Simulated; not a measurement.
# CH4BNSe: single points with varied inputs, part 2 of 2

Gaussian basis; the settings change from run to run.

## 6. r2SCAN50/def2-SVP

Options: charge -1, multiplicity 2, atoms shaken by 0.15 Å, finite nuclei, D4 dispersion, high accuracy.

Input file in.yaml:

```yaml
crystal:
  periodic: [false, false, false]
  atoms:
    - {symbol: C, position_ang: [-0.455568, 1.676592, -0.200733]}
    - {symbol: N, position_ang: [0.054619, 0.698487, -0.539942]}
    - {symbol: B, position_ang: [-0.027990, -0.976513, -0.011447]}
    - {symbol: Se, position_ang: [0.180208, -1.906967, 1.417630]}
    - {symbol: H, position_ang: [0.261962, 2.453231, 0.141369]}
    - {symbol: H, position_ang: [-1.503251, 2.181441, -0.191547]}
    - {symbol: H, position_ang: [0.663496, -1.233104, -1.373907]}
    - {symbol: H, position_ang: [0.518028, -3.029260, 0.584842]}
basis:
  gaussian: {orbitals: def2-SVP, nuclear_model: gaussian}
total_charge: -1
magnetization: {spin_polarized: true, initial_magnetization: 1}
hamiltonian: {xc: {name: r2SCAN50}, dispersion: d4}
accuracy: high
```

Run with:

```
> dft run in.yaml --threads 2 --pin off --events-out ev --progress --plain --max-ram 4352MiB
```

The log of the run (excerpt; [...] marks lines left out):

```text
Functional definition: r2SCAN50
  name "r2SCAN50"
  cite "Bursch, Neugebauer, Ehlert & Grimme, J. Chem. Phys. 156, 134105 (2022) doi:10.1063/5.0086040"
  cite "Furness, Kaplan, Ning, Perdew & Sun, J. Phys. Chem. Lett. 11, 8208 (2020) doi:10.1021/acs.jpclett.0c02405"
  cite "Furness, Kaplan, Ning, Perdew & Sun, J. Phys. Chem. Lett. 11, 9248 (2020) doi:10.1021/acs.jpclett.0c03077"
  parent r2scan
[...]
2068 factors; integrals over basis functions are off by at most 1.7e-8 eV
[...]
mean field -68598.79581657 eV, -2520.9592483252 hartree, gradient 1.6e-8 eV, S^2 0.761030; 4 other end points of the search recorded, 0 dependent functions left out
reference -68598.79581764 eV, -2520.9592483644 hartree; 29, 28 occupied and 65, 66 virtual orbitals, 2068 factors
Total energy: -68598.86110655 eV, -2520.9616476875 hartree
```

Wall time 29 s (2 threads of Arm Neoverse V1, shared host); peak memory 0.63 GiB.

⟨S²⟩ 0.761.

## 7. SVWN5/STO-3G

Input file in.yaml:

```yaml
crystal:
  periodic: [false, false, false]
  atoms:
    - {symbol: C, position_ang: [-0.404207, 1.744374, -0.122543]}
    - {symbol: N, position_ang: [-0.096525, 0.545759, -0.196594]}
    - {symbol: B, position_ang: [0.233159, -0.766211, -0.270455]}
    - {symbol: Se, position_ang: [0.286882, -1.844723, 1.366772]}
    - {symbol: H, position_ang: [0.352155, 2.522598, 0.026008]}
    - {symbol: H, position_ang: [-1.445109, 2.075638, -0.203874]}
    - {symbol: H, position_ang: [0.489480, -1.261096, -1.324341]}
    - {symbol: H, position_ang: [0.676266, -3.073541, 0.669127]}
basis:
  gaussian: {orbitals: STO-3G}
hamiltonian: {xc: {name: SVWN5}}
output: {forces: true}
```

Launched as before.

The log of the run (excerpt; [...] marks lines left out):

```text
Functional definition: SVWN5
  name "SVWN5"
  cite "Dirac, Proc. Camb. Phil. Soc. 26, 376 (1930) doi:10.1017/S0305004100016108"
  cite "Slater, Phys. Rev. 81, 385 (1951) doi:10.1103/PhysRev.81.385"
  cite "Vosko, Wilk & Nusair, Can. J. Phys. 58, 1200 (1980) doi:10.1139/p80-159"
[...]
440 factors; integrals over basis functions are off by at most 3.3e-5 eV
[...]
mean field -67722.73876202 eV, -2488.7647453830 hartree, gradient 3.8e-5 eV, S^2 0.000000; 0 other end points of the search recorded, 0 dependent functions left out
[...]
reference -67722.73878371 eV, -2488.7647461801 hartree; 28, 28 occupied and 9, 9 virtual orbitals, 440 factors
Total energy: -67722.73878371 eV, -2488.7647461801 hartree
Atom 0 at    -0.404207     1.744374    -0.122543 Å, force    -0.669565     2.628157     0.142728 eV/Å
Atom 1 at    -0.096525     0.545759    -0.196594 Å, force     0.918541    -3.544862    -0.318859 eV/Å
Atom 2 at     0.233159    -0.766211    -0.270455 Å, force     0.159473    -0.995904     0.666542 eV/Å
Atom 3 at     0.286882    -1.844723     1.366772 Å, force    -0.027916     0.612755    -0.949646 eV/Å
Atom 4 at     0.352155     2.522598     0.026008 Å, force     0.438114     0.639540     0.101908 eV/Å
Atom 5 at    -1.445109     2.075638    -0.203874 Å, force    -0.693344     0.357981    -0.044071 eV/Å
Atom 6 at     0.489480    -1.261096    -1.324341 Å, force    -0.125787     0.267450     0.467052 eV/Å
Atom 7 at     0.676266    -3.073541     0.669127 Å, force     0.000485     0.034882    -0.065655 eV/Å
Dipole moment:    -0.034566     0.233650    -0.187451 e Å
```

Wall time 0.6 s (2 threads of Arm Neoverse V1, shared host).

Largest force 3.676 eV/Å, dipole 1.45 D.

## 8. B3LYP5/6-31G

Options: atoms shaken by 0.08 Å, finite nuclei, high accuracy.

Input file in.yaml:

```yaml
crystal:
  periodic: [false, false, false]
  atoms:
    - {symbol: C, position_ang: [-0.366631, 1.810881, -0.257719]}
    - {symbol: N, position_ang: [-0.105148, 0.665822, -0.177845]}
    - {symbol: B, position_ang: [0.410592, -0.820037, -0.342815]}
    - {symbol: Se, position_ang: [0.390481, -1.756720, 1.345376]}
    - {symbol: H, position_ang: [0.299523, 2.583713, -0.151434]}
    - {symbol: H, position_ang: [-1.369438, 1.960136, -0.229280]}
    - {symbol: H, position_ang: [0.488046, -1.150014, -1.467987]}
    - {symbol: H, position_ang: [0.644362, -3.138265, 0.576170]}
basis:
  gaussian: {orbitals: 6-31G, nuclear_model: gaussian}
hamiltonian: {xc: {name: B3LYP5}}
accuracy: high
output: {forces: true}
```

Launched as before.

The log of the run (excerpt; [...] marks lines left out):

```text
Functional definition: B3LYP5
  name "B3LYP5"
  cite "Stephens, Devlin, Chabalowski & Frisch, J. Phys. Chem. 98, 11623 (1994) doi:10.1021/j100096a001"
  cite "Becke, Phys. Rev. A 38, 3098 (1988) doi:10.1103/PhysRevA.38.3098"
  cite "Lee, Yang & Parr, Phys. Rev. B 37, 785 (1988) doi:10.1103/PhysRevB.37.785"
  cite "Vosko, Wilk & Nusair, Can. J. Phys. 58, 1200 (1980) doi:10.1139/p80-159"
[...]
1403 factors; integrals over basis functions are off by at most 5.7e-9 eV
[...]
mean field -68600.94165355 eV, -2521.0381063796 hartree, gradient 3.7e-8 eV, S^2 0.000000; 0 other end points of the search recorded, 0 dependent functions left out
[...]
reference -68600.94169078 eV, -2521.0381077477 hartree; 28, 28 occupied and 36, 36 virtual orbitals, 1403 factors
Total energy: -68600.94169078 eV, -2521.0381077477 hartree
Atom 0 at    -0.366631     1.810881    -0.257719 Å, force    -1.317809     4.123962     0.441182 eV/Å
Atom 1 at    -0.105148     0.665822    -0.177845 Å, force     4.795974   -13.123631    -1.019363 eV/Å
Atom 2 at     0.410592    -0.820037    -0.342815 Å, force    -2.397177     5.935973     0.582779 eV/Å
Atom 3 at     0.390481    -1.756720     1.345376 Å, force     0.554979    -2.251536    -0.589305 eV/Å
Atom 4 at     0.299523     2.583713    -0.151434 Å, force     1.815771     2.410872    -0.060240 eV/Å
Atom 5 at    -1.369438     1.960136    -0.229280 Å, force    -3.549276     2.120190    -0.339595 eV/Å
Atom 6 at     0.488046    -1.150014    -1.467987 Å, force     0.296010    -0.412898    -0.057750 eV/Å
Atom 7 at     0.644362    -3.138265     0.576170 Å, force    -0.198471     1.197068     1.042293 eV/Å
Dipole moment:    -0.024966     0.230885    -0.164640 e Å
```

It took 4.7 s on 2 threads of Arm Neoverse V1, shared host.

Largest force 14.010 eV/Å, dipole 1.37 D.

## 9. CAM-B3LYP/def2-SVPD

Options: D3(BJ) with three-body dispersion.

Input file in.yaml:

```yaml
crystal:
  periodic: [false, false, false]
  atoms:
    - {symbol: C, position_ang: [-0.404207, 1.744374, -0.122543]}
    - {symbol: N, position_ang: [-0.096525, 0.545759, -0.196594]}
    - {symbol: B, position_ang: [0.233159, -0.766211, -0.270455]}
    - {symbol: Se, position_ang: [0.286882, -1.844723, 1.366772]}
    - {symbol: H, position_ang: [0.352155, 2.522598, 0.026008]}
    - {symbol: H, position_ang: [-1.445109, 2.075638, -0.203874]}
    - {symbol: H, position_ang: [0.489480, -1.261096, -1.324341]}
    - {symbol: H, position_ang: [0.676266, -3.073541, 0.669127]}
basis:
  gaussian: {orbitals: def2-SVPD}
hamiltonian: {xc: {name: CAM-B3LYP}, dispersion: d3bjatm}
output: {forces: true}
```

The command is unchanged.

The log of the run (excerpt; [...] marks lines left out):

```text
Functional definition: CAM-B3LYP
  name "CAM-B3LYP"
  cite "Yanai, Tew & Handy, Chem. Phys. Lett. 393, 51 (2004) doi:10.1016/j.cplett.2004.06.011"
  cite "Iikura, Tsuneda, Yanai & Hirao, J. Chem. Phys. 115, 3540 (2001) doi:10.1063/1.1383587"
  cite "Becke, Phys. Rev. A 38, 3098 (1988) doi:10.1103/PhysRevA.38.3098"
  cite "Lee, Yang & Parr, Phys. Rev. B 37, 785 (1988) doi:10.1103/PhysRevB.37.785"
  cite "Vosko, Wilk & Nusair, Can. J. Phys. 58, 1200 (1980) doi:10.1139/p80-159"
[...]
  # Exact exchange under (alpha + beta erf(omega r))/r, Becke's under what is left of 1/r.
[...]
1304 factors; integrals over basis functions are off by at most 9.2e-4 eV
455 factors; integrals over basis functions are off by at most 3.2e-5 eV
[...]
mean field -68610.06634412 eV, -2521.3734325730 hartree, gradient 3.6e-5 eV, S^2 0.000000; 0 other end points of the search recorded, 0 dependent functions left out
[...]
reference -68610.06648085 eV, -2521.3734375979 hartree; 28, 28 occupied and 105, 105 virtual orbitals, 1304 factors
Total energy: -68610.19392269 eV, -2521.3781209992 hartree
Atom 0 at    -0.404207     1.744374    -0.122543 Å, force    -0.052876     0.213384     0.010548 eV/Å
Atom 1 at    -0.096525     0.545759    -0.196594 Å, force     0.059272    -0.239775    -0.008214 eV/Å
Atom 2 at     0.233159    -0.766211    -0.270455 Å, force     0.005992    -0.046550     0.049326 eV/Å
Atom 3 at     0.286882    -1.844723     1.366772 Å, force     0.007005    -0.042374     0.026890 eV/Å
Atom 4 at     0.352155     2.522598     0.026008 Å, force     0.162203     0.159523     0.033038 eV/Å
Atom 5 at    -1.445109     2.075638    -0.203874 Å, force    -0.220012     0.064227    -0.016853 eV/Å
Atom 6 at     0.489480    -1.261096    -1.324341 Å, force     0.034034    -0.079243    -0.118025 eV/Å
Atom 7 at     0.676266    -3.073541     0.669127 Å, force     0.004383    -0.029192     0.023290 eV/Å
Dipole moment:    -0.089107     0.443085    -0.164682 e Å
```

Wall time 5 s (2 threads of Arm Neoverse V1, shared host).

Largest force 0.247 eV/Å, dipole 2.31 D.

## 10. PBE-QIDH/def2-TZVP

Set apart from the defaults: charge -1, multiplicity 2, high accuracy.

Edit in.yaml of step 9 so:

```diff
@@ -12,4 +12,6 @@
 basis:
-  gaussian: {orbitals: def2-SVPD}
-hamiltonian: {xc: {name: CAM-B3LYP}, dispersion: d3bjatm}
-output: {forces: true}
+  gaussian: {orbitals: def2-TZVP}
+total_charge: -1
+magnetization: {spin_polarized: true, initial_magnetization: 1}
+hamiltonian: {xc: {name: PBE-QIDH}}
+accuracy: high
```

Same command.

The log of the run (excerpt; [...] marks lines left out):

```text
Functional definition: PBE-QIDH
  name "PBE-QIDH"
  cite "Brémond, Sancho-García, Pérez-Jiménez & Adamo, J. Chem. Phys. 141, 031101 (2014) doi:10.1063/1.4890314"
  cite "Perdew, Burke & Ernzerhof, Phys. Rev. Lett. 77, 3865 (1996) doi:10.1103/PhysRevLett.77.3865"
[...]
2814 factors; integrals over basis functions are off by at most 5.6e-9 eV
[...]
mean field -68590.41021269 eV, -2520.6510830663 hartree, gradient 6.3e-8 eV, S^2 0.759470; 0 other end points of the search recorded, 0 dependent functions left out
12 core orbitals not correlated: weight in the atoms' cores, before any rotation towards them, 1.000 or more for the frozen orbitals, at most 0.000 for the correlated occupied ones
reference -68590.41021384 eV, -2520.6510831086 hartree; 17, 16 occupied and 136, 137 virtual orbitals, 2814 factors
second order -22.86625568 eV of doubles, -0.00000000 eV of singles
Total energy: -68598.03229906 eV, -2520.9311895742 hartree
```

Run time: 35 s. Hardware: 2 threads of Arm Neoverse V1, shared host; peak memory 0.97 GiB.

⟨S²⟩ 0.759.

## 11. The runs in one table

| level | charge | multiplicity | geometry | functions | energy (eV) | time |
| --- | --- | --- | --- | --- | --- | --- |
| wB97/aug-cc-pVDZ | 0 | 1 | shaken | 141 | -68618.103 | 8 s |
| r2SCANh/def2-TZVPD | 0 | 1 | shaken | 204 | -68616.944 | 40 s |
| B2PLYP/aug-cc-pVDZ | 0 | 1 | shaken | 141 | -68602.942 | 30 s |
| B97M-V/STO-3G | 0 | 1 | relaxed, point charge | 37 | -67847.238 | 34 s |
| r2SCAN50/def2-SVP | -1 | 2 | shaken | 94 | -68598.861 | 29 s |
| SVWN5/STO-3G | 0 | 1 | relaxed | 37 | -67722.739 | 0.6 s |
| B3LYP5/6-31G | 0 | 1 | shaken | 64 | -68600.942 | 4.7 s |
| CAM-B3LYP/def2-SVPD | 0 | 1 | relaxed | 133 | -68610.194 | 5 s |
| PBE-QIDH/def2-TZVP | -1 | 2 | relaxed | 165 | -68598.032 | 35 s |

## 12. What came out

This closing draws on all 2 parts.

```
                                         quantity                     value
                                             runs                         9
                                         quickest       SVWN5/STO-3G, 0.6 s
                                          slowest  r2SCANh/def2-TZVPD, 40 s
spread of total energies, same state and geometry                  887.5 eV
                  dipole, same state and geometry            1.45 to 2.31 D
```

What this shows: r2SCANh/def2-TZVPD took 67 times as long as SVWN5/STO-3G. The jobs differ in tasks and options as well as level. The totals spread over 887 eV; they can't be compared across methods or bases. At the PBE0-D4/def2-TZVP geometry and in the same state, runs without warnings or point charges leave forces up to 3.68 eV/Å (SVWN5/STO-3G), against 14.0 eV/Å where the atoms were moved.
